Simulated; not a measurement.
# BaTiO3: a point defect seen from the nuclei (F on an O site), part 2 of 3

How do the nuclei near a point defect see it? The defect is F on an O site in BaTiO3 (cell charge 0), first unrelaxed. The cell is a supercell built from a deposited structure from the Crystallography Open Database (COD). Planned: a single point, then a relaxation, then a check of xc_grid.

DFT, PBE, plane-wave PAW, default files, scalar-relativistic, as far as a step names no other. Earlier steps stand in the parts before.

## (3) Ions relaxed

File input.yaml:

```yaml
crystal:
  lattice:
    - [8.012, 0.0, 0.0]
    - [0.0, 8.012, 0.0]
    - [0.0, 0.0, 8.012]
  atoms:
    - { symbol: Ba, position: [0.25, 0.25, 0.25] }
    - { symbol: Ba, position: [0.25, 0.25, 0.75] }
    - { symbol: Ba, position: [0.25, 0.75, 0.25] }
    - { symbol: Ba, position: [0.25, 0.75, 0.75] }
    - { symbol: Ba, position: [0.75, 0.25, 0.25] }
    - { symbol: Ba, position: [0.75, 0.25, 0.75] }
    - { symbol: Ba, position: [0.75, 0.75, 0.25] }
    - { symbol: Ba, position: [0.75, 0.75, 0.75] }
    - { symbol: Ti, position: [0.0, 0.0, 0.0] }
    - { symbol: Ti, position: [0.0, 0.0, 0.5] }
    - { symbol: Ti, position: [0.0, 0.5, 0.0] }
    - { symbol: Ti, position: [0.0, 0.5, 0.5] }
    - { symbol: Ti, position: [0.5, 0.0, 0.0] }
    - { symbol: Ti, position: [0.5, 0.0, 0.5] }
    - { symbol: Ti, position: [0.5, 0.5, 0.0] }
    - { symbol: Ti, position: [0.5, 0.5, 0.5] }
    - { symbol: F, position: [0.25, 0.0, 0.0], spin: 1.0 }
    - { symbol: O, position: [0.25, 0.0, 0.5] }
    - { symbol: O, position: [0.25, 0.5, 0.0] }
    - { symbol: O, position: [0.25, 0.5, 0.5] }
    - { symbol: O, position: [0.75, 0.0, 0.0] }
    - { symbol: O, position: [0.75, 0.0, 0.5] }
    - { symbol: O, position: [0.75, 0.5, 0.0] }
    - { symbol: O, position: [0.75, 0.5, 0.5] }
    - { symbol: O, position: [0.0, 0.25, 0.0] }
    - { symbol: O, position: [0.0, 0.25, 0.5] }
    - { symbol: O, position: [0.0, 0.75, 0.0] }
    - { symbol: O, position: [0.0, 0.75, 0.5] }
    - { symbol: O, position: [0.5, 0.25, 0.0] }
    - { symbol: O, position: [0.5, 0.25, 0.5] }
    - { symbol: O, position: [0.5, 0.75, 0.0] }
    - { symbol: O, position: [0.5, 0.75, 0.5] }
    - { symbol: O, position: [0.0, 0.0, 0.25] }
    - { symbol: O, position: [0.0, 0.0, 0.75] }
    - { symbol: O, position: [0.0, 0.5, 0.25] }
    - { symbol: O, position: [0.0, 0.5, 0.75] }
    - { symbol: O, position: [0.5, 0.0, 0.25] }
    - { symbol: O, position: [0.5, 0.0, 0.75] }
    - { symbol: O, position: [0.5, 0.5, 0.25] }
    - { symbol: O, position: [0.5, 0.5, 0.75] }
magnetization:
  spin_polarized: true
kpoints:
  mp_grid: { grid: [3, 3, 3] }
scf:
  occupations: { method: fermi_dirac, width: 0.01 }
hamiltonian:
  xc: pbe
  pseudopotentials: { kind: paw }
output:
  forces: true
  stress: true
  populations: true
  efg:
    quadrupole_moments_barn: { Ba: 0.236, Ti: 0.247, O: -0.02558 }
    contact_densities: true
relax:
  f_tol: 0.03
  max_steps: 40
```

Run with:

```
> dft run input.yaml --threads 4 --pin off --max-ram 8192MiB --backend cpu --events-out ev --progress --plain --runs-dir out
```

Log:

```text
[... 1 line left out ...]
Warning: RAYON_NUM_THREADS=4 ignored (pool sized by the plan → 4); use --threads N
Ba: output.efg is read without spin–orbit coupling, which moves field gradients at and beside such atoms by some per cent and up to a factor of two; PAW files take it under magnetization.noncollinear and magnetization.spin_orbit
Engine: dft, aarch64-unknown-linux-gnu
Pseudopotentials: kind: paw
Pseudopotential: Ba, paw, valence charge 10, recommended cutoff 420 eV (normal), Ba.paw
Pseudopotential: Ti, paw, valence charge 12, recommended cutoff 420 eV (normal), Ti.paw
Pseudopotential: F, paw, valence charge 7, recommended cutoff 420 eV (normal), F.paw
Pseudopotential: O, paw, valence charge 6, recommended cutoff 420 eV (normal), O.paw
Functional definition: PBE
  parameter kappa = 0.804
  parameter beta = 0.06672455060314922
  exchange = pbe_x(kappa = kappa, mu = beta*pi^2/3)
  correlation = pbe_c(beta = beta)
Crystal: 40 atoms, lattice volume = 514.307 Å³
Basis set: ecut = 420 eV, 10059 PW (Γ), exchange–correlation on 108×108×108 points (8 copies of the dense FFT grid, shifted against one another)
Bands: 201, of which v1, the nominal top of the filled ones, is band 161 counted from 1 (160 counted from 0)
Symmetry: 16 space group operations
Space group: P4/mmm (ITA 123), of the structure as read, at distance tolerance 8.0e-5 Å
Magnetic group: BNS 123.339 (UNI 999), of the structure as read, at distance tolerance 8.0e-5 Å
k-points: 6 of 27
Non-local potential: Ba, projectors of the file, l = 0: 3, l = 1: 2, l = 2: 2, l = 3: 2
Non-local potential: Ti, projectors of the file, l = 0: 3, l = 1: 2, l = 2: 3, l = 3: 1
Non-local potential: F, projectors of the file, l = 0: 2, l = 1: 2, l = 2: 1
Non-local potential: O, projectors of the file, l = 0: 2, l = 1: 2, l = 2: 1
PAW form: soft (Blöchl's): semilocal exchange-correlation on the pseudo side does not see the compensation charge
PAW one-centre angular grid: Ba, 194 points (default); XC on 64 Gauss nodes
PAW one-centre angular grid: Ti, 590 points (default); XC on 64 Gauss nodes
PAW one-centre angular grid: F, 110 points (default); XC on 64 Gauss nodes
PAW one-centre angular grid: O, 110 points (default); XC on 64 Gauss nodes
Initial density: superposition of atomic densities (chi_scale 0.1, normalization cell, long waves kept (reshape's long-wave potential 0.14 eV rms))
Starting moments: Σ|m| = 1 μB on 1 of 40 sites
Initial wavefunctions: pseudopotential atomic-orbital guess
Functional: x = pbe(κ = 0.804, μ = 0.2195149727645171), c = pbe(β = 0.06672455060314922)
SCF iter   1: F=—  HF=-81526.308414 eV  |F-HF|=—  |Δ(HF+E_count)|=         —  Δρ=5.66e-2 (↑5.66e-2 ↓3.67e-2)  dr2=5.81e1  dr2_m=6.41e-1  M=0.001 μB ∫|m|=0.498 μB  β_m=0.30  ethr=3.10e-3  ⟨swp⟩=5.0  Hψ=9543  notcnv=0  defer=127
Mixer restart at iter 1: flushing history
preconditioner: auto → Resta (q_TF=auto, 2.522 Å⁻¹)  ε∞=5.9  [insulator: Δε(μ)=0.120 eV  Ē_g=11.494 eV  σ=0.010 eV  W_gap=0.72  n_scr=146 (ndim 8)  ℏωp=25.4 eV  f_vac=0.000  D(μ)=8.79/eV (n_scr^D=56)  ε∞_Penn≈5.9]
spin=Collinear: Resta preconditioning applied to the charge; magnetization (m = ρ↑ − ρ↓) channel mixes plain (no charge-response kernel on spin).
SCF iter   2: F=—  HF=-81518.901068 eV  |F-HF|=—  |Δ(HF+E_count)|=    7.41e0  Δρ=2.47e-2 (↑2.47e-2 ↓1.70e-2)  dr2=1.40e1  dr2_m=4.71e-1  M=-0.012 μB ∫|m|=0.295 μB  β_m=0.40  ethr=3.10e-3  ⟨swp⟩=4.0  Hψ=5546  notcnv=0  defer=368
preconditioner: auto → Kerker (q_TF=auto, 2.522 Å⁻¹)  [metal: Δε(μ)=0.025 eV  Ē_g=11.255 eV  σ=0.010 eV  W_gap=0.48  n_scr=146 (ndim 8)  ℏωp=25.4 eV  f_vac=0.000  D(μ)=8.08/eV (n_scr^D=32)]
spin=Collinear: Kerker preconditioning applied to the charge; magnetization (m = ρ↑ − ρ↓) channel mixes plain (no charge-response kernel on spin).
SCF iter   3: F=—  HF=-81517.188610 eV  |F-HF|=—  |Δ(HF+E_count)|=    1.71e0  Δρ=1.28e-2 (↑1.13e-2 ↓1.28e-2)  dr2=3.72e0  dr2_m=1.83e-1  M=-0.014 μB ∫|m|=0.152 μB  β_m=0.61  ethr=3.10e-3  ⟨swp⟩=3.0  Hψ=4076  notcnv=0  defer=408
[... 98 lines left out ...]
  atom  23  O  V_zz =    +2.244595   η = 0.2281   by run symmetry: allowed   C_q = -1.3883 MHz
            electrostatic potential = -628.114268 V   contact ρ = 2157.413972 e/Å³   contact ρ_s (e/Å³): all electrons +0.000046, valence +0.000076
  atom  24  O  V_zz =    +2.363781   η = 0.0000   by run symmetry: allowed   C_q = -1.4621 MHz
            electrostatic potential = -628.102649 V   contact ρ = 2157.313944 e/Å³   contact ρ_s (e/Å³): all electrons +0.000070, valence +0.000114
  atom  25  O  V_zz =    +2.330195   η = 0.5514   by run symmetry: allowed   C_q = -1.4413 MHz
            electrostatic potential = -628.055828 V   contact ρ = 2157.398205 e/Å³   contact ρ_s (e/Å³): all electrons +0.000030, valence +0.000051
  atom  26  O  V_zz =    +2.302687   η = 0.0482   by run symmetry: allowed   C_q = -1.4243 MHz
            electrostatic potential = -628.115928 V   contact ρ = 2157.369557 e/Å³   contact ρ_s (e/Å³): all electrons +0.000057, valence +0.000094
  atom  27  O  V_zz =    +2.330195   η = 0.5514   by run symmetry: allowed   C_q = -1.4413 MHz
            electrostatic potential = -628.055828 V   contact ρ = 2157.398205 e/Å³   contact ρ_s (e/Å³): all electrons +0.000030, valence +0.000051
  atom  28  O  V_zz =    +2.302687   η = 0.0482   by run symmetry: allowed   C_q = -1.4243 MHz
            electrostatic potential = -628.115928 V   contact ρ = 2157.369557 e/Å³   contact ρ_s (e/Å³): all electrons +0.000057, valence +0.000094
  atom  29  O  V_zz =    +2.330195   η = 0.5514   by run symmetry: allowed   C_q = -1.4413 MHz
            electrostatic potential = -628.055828 V   contact ρ = 2157.398205 e/Å³   contact ρ_s (e/Å³): all electrons +0.000030, valence +0.000051
  atom  30  O  V_zz =    +2.302687   η = 0.0482   by run symmetry: allowed   C_q = -1.4243 MHz
            electrostatic potential = -628.115928 V   contact ρ = 2157.369557 e/Å³   contact ρ_s (e/Å³): all electrons +0.000057, valence +0.000094
  atom  31  O  V_zz =    +2.330195   η = 0.5514   by run symmetry: allowed   C_q = -1.4413 MHz
            electrostatic potential = -628.055828 V   contact ρ = 2157.398205 e/Å³   contact ρ_s (e/Å³): all electrons +0.000030, valence +0.000051
  atom  32  O  V_zz =    +2.302687   η = 0.0482   by run symmetry: allowed   C_q = -1.4243 MHz
            electrostatic potential = -628.115928 V   contact ρ = 2157.369557 e/Å³   contact ρ_s (e/Å³): all electrons +0.000057, valence +0.000094
  atom  33  O  V_zz =    +2.330195   η = 0.5514   by run symmetry: allowed   C_q = -1.4413 MHz
            electrostatic potential = -628.055828 V   contact ρ = 2157.398205 e/Å³   contact ρ_s (e/Å³): all electrons +0.000030, valence +0.000051
  atom  34  O  V_zz =    +2.330195   η = 0.5514   by run symmetry: allowed   C_q = -1.4413 MHz
            electrostatic potential = -628.055828 V   contact ρ = 2157.398205 e/Å³   contact ρ_s (e/Å³): all electrons +0.000030, valence +0.000051
  atom  35  O  V_zz =    +2.302687   η = 0.0482   by run symmetry: allowed   C_q = -1.4243 MHz
            electrostatic potential = -628.115928 V   contact ρ = 2157.369557 e/Å³   contact ρ_s (e/Å³): all electrons +0.000057, valence +0.000094
  atom  36  O  V_zz =    +2.302687   η = 0.0482   by run symmetry: allowed   C_q = -1.4243 MHz
            electrostatic potential = -628.115928 V   contact ρ = 2157.369557 e/Å³   contact ρ_s (e/Å³): all electrons +0.000057, valence +0.000094
  atom  37  O  V_zz =    +2.330195   η = 0.5514   by run symmetry: allowed   C_q = -1.4413 MHz
            electrostatic potential = -628.055828 V   contact ρ = 2157.398205 e/Å³   contact ρ_s (e/Å³): all electrons +0.000030, valence +0.000051
  atom  38  O  V_zz =    +2.330195   η = 0.5514   by run symmetry: allowed   C_q = -1.4413 MHz
            electrostatic potential = -628.055828 V   contact ρ = 2157.398205 e/Å³   contact ρ_s (e/Å³): all electrons +0.000030, valence +0.000051
  atom  39  O  V_zz =    +2.302687   η = 0.0482   by run symmetry: allowed   C_q = -1.4243 MHz
            electrostatic potential = -628.115928 V   contact ρ = 2157.369557 e/Å³   contact ρ_s (e/Å³): all electrons +0.000057, valence +0.000094
  atom  40  O  V_zz =    +2.302687   η = 0.0482   by run symmetry: allowed   C_q = -1.4243 MHz
            electrostatic potential = -628.115928 V   contact ρ = 2157.369557 e/Å³   contact ρ_s (e/Å³): all electrons +0.000057, valence +0.000094
--- Band table (eV; the first three rows and the last of 12) ---
[... 4 lines left out ...]
--- Relaxed structure (6 steps of the walk, 5 accepted, 0 SCFs on fresh bases) ---
  F+E_penalty+E_count = -81517.89217860 eV   max|allowed force component| = 2.382e-3 eV/Å
  atoms:
[... 40 lines left out ...]
--- Löwdin populations: 40 sites ---
  site symbol       q [e]    m [muB]
[... 40 lines left out ...]
  spilling = 0.008879 (of n_electrons = 321.000000)
```

Run time: 5.5 min. Hardware: 4 threads of Arm Neoverse V2, shared host; peak memory 2.9 GiB.

Step by step:

| step | energy change (eV) | largest force component (eV/Å) |
| --- | --- | --- |
| 1 | 0.0000 | 3.527 |
| 2 (rejected) | 0.0507 | 1.241 |
| 3 | -0.4814 | 0.837 |
| 4 | -0.5604 | 0.172 |
| 5 | -0.5638 | 0.033 |
| 6 | -0.5639 | 0.002 |

Largest displacement: 0.122 Å (atom 13 and its like, Ti); mean 0.020 Å.

At the end: no gap over 0.1 eV on the mesh, largest force 0.002 eV/Å, pressure 2.6 GPa.

Against step 2 (V_zz in 10²¹ V/m²):

| site | atoms | V_zz, PBE | V_zz, PBE relaxed | η, PBE | η, PBE relaxed |
| --- | --- | --- | --- | --- | --- |
| F | 17 | 5.83 | 6.22 | 0.00 | 0.00 |
| Ti9 | 9, 13 | 4.85 | 4.58 | 0.00 | 0.00 |
| Ba1 | 1, 2, 3, … | 5.92 | 3.52 | 0.07 | 0.16 |
| O25 | 25, 27, 29, … | 2.25 | 2.33 | 0.61 | 0.55 |
| O18 | 18, 19 | 2.12 | 2.09 | 0.42 | 0.37 |
| O21 | 21 | 3.95 | 2.11 | 0.00 | 0.00 |
| Ti10 | 10, 11, 14, … | -0.31 | 1.28 | 0.47 | 0.14 |
| Ba5 | 5, 6, 7, … | -0.15 | 1.46 | 0.72 | 0.19 |
| O26 | 26, 28, 30, … | 2.29 | 2.30 | 0.06 | 0.05 |
| O20 | 20 | 2.11 | 2.22 | 0.00 | 0.00 |
| O22 | 22, 23 | 2.30 | 2.24 | 0.29 | 0.23 |
| Ti12 | 12, 16 | 0.21 | -0.009 | 0.00 | 0.00 |
| O24 | 24 | 2.39 | 2.36 | 0.00 | 0.00 |

Like atoms gathered into sites: 11 of 13, those nearest the defect, the farthest of each element and the two largest gradients.

| site | atoms | distance from the defect (Å) | V_zz (10²¹ V/m²) | η | C_Q (MHz) |
| --- | --- | --- | --- | --- | --- |
| F | 17 | 0.00 | 6.22 | 0.00 | – |
| Ti9 | 9, 13 | 2.12 | 4.58 | 0.00 | 27.4 (⁴⁹Ti) |
| O25 | 25, 27, 29, 31, … | 2.81 | 2.33 | 0.55 | -1.44 (¹⁷O) |
| Ba1 | 1, 2, 3, 4 | 2.86 | 3.52 | 0.16 | 20.1 (¹³⁷Ba) |
| O18 | 18, 19 | 4.01 | 2.09 | 0.37 | -1.29 (¹⁷O) |
| O21 | 21 | 4.01 | 2.11 | 0.00 | -1.31 (¹⁷O) |
| Ti10 | 10, 11, 14, 15 | 4.48 | 1.28 | 0.14 | 7.67 (⁴⁹Ti) |
| O26 | 26, 28, 30, 32, … | 4.90 | 2.30 | 0.05 | -1.42 (¹⁷O) |
| Ba5 | 5, 6, 7, 8 | 4.93 | 1.46 | 0.19 | 8.32 (¹³⁷Ba) |
| Ti12 | 12, 16 | 6.01 | -0.009 | 0.00 | -0.051 (⁴⁹Ti) |
| O24 | 24 | 6.94 | 2.36 | 0.00 | -1.46 (¹⁷O) |

Direction of the V_zz axis (Cartesian unit vector):

| site | atom | x | y | z |
| --- | --- | --- | --- | --- |
| Ba1 | 1 | 0.00 | 0.71 | 0.71 |
| Ba5 | 5 | 0.00 | 0.71 | 0.71 |
| Ti9 | 9 | 1.00 | 0.00 | 0.00 |
| Ti10 | 10 | 0.00 | 0.00 | 1.00 |
| F | 17 | 1.00 | 0.00 | 0.00 |
| O18 | 18 | 1.00 | 0.00 | 0.00 |
| O20 | 20 | 1.00 | 0.00 | 0.00 |
| O21 | 21 | 1.00 | 0.00 | 0.00 |
| O22 | 22 | 1.00 | 0.00 | 0.00 |
| O24 | 24 | 1.00 | 0.00 | 0.00 |

The sizes of the gradients above 0.15 moved by 6 % in the median, over a factor of two at the site with the largest relative rise or fall (small gradients counted from 0.15; Ba5, -0.15 to 1.46), with a change of sign at Ti10, Ba5.

[end of part 2 of 3]
